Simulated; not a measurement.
# Ne⁺ in [He] 2s2 2p5: an all-electron calculation

Aim: the levels, the sizes of the orbitals and the parts of the energy of the neon ion Ne+.

Method: scalar-relativistic Kohn-Sham, LDA (Slater exchange, Perdew-Wang correlation), spin-polarised, spherical densities, finite nucleus; open shells are filled with parallel spins first. Code: a radial shooting solver on a logarithmic mesh, Libxc functionals.

**1. The atom as given**

| Property | Result |
| --- | --- |
| element | neon (Z = 10) |
| charge | +1 |
| electrons | 9 |
| configuration | [He] 2s2 2p5 |
| nuclear rms radius | 3.0055 fm |

The outer shells:

Ne⁺
```
[He] core
2s [↑↓]
2p [↑↓][↑↓][↑ ]
```

**2. Self-consistent calculation**

Input:

```text
Z 10
configuration [He] 2s2 2p5 3s0 3p0
relativity scalar-relativistic
functional lda,pw
spin polarised
nucleus finite rms 3.0055 fm
c 137.035999084
```

Run with:

```console
python run_ks.py task.json out
```

This one command runs every case of the session in turn.

What does the calculation give?

The runs gave:

| quantity | value |
| --- | --- |
| total energy | -127.56022 hartree |
| exchange-correlation share of it | 8.75 % |
| −T/E | 0.9985 |
| highest occupied level | 2p down, -31.375 eV |
| most extended occupied level | 2p down, <r> = 0.893 bohr |
| radius at density 0.001 e/bohr³ | 2.63 bohr |
| maxima of the radial density | 2 |
| ionisation energy, NIST | 40.963 (exp.) eV |

2 principal shells are occupied and 2 maxima appear in the radial density. The top level binds by 31.375 eV, 77 % of the NIST ionisation energy of 40.963 eV; the potential of a semilocal functional falls off too fast, so its top eigenvalue is too shallow. Open shells are spherical and high-spin; term and fine-structure splittings are not resolved.

**Sources of the measured values.**

From NIST: ionisation energy of Ne⁺ 40.963 eV.

The run behind this took 0.07 s of wall time on one thread (processor not recorded).
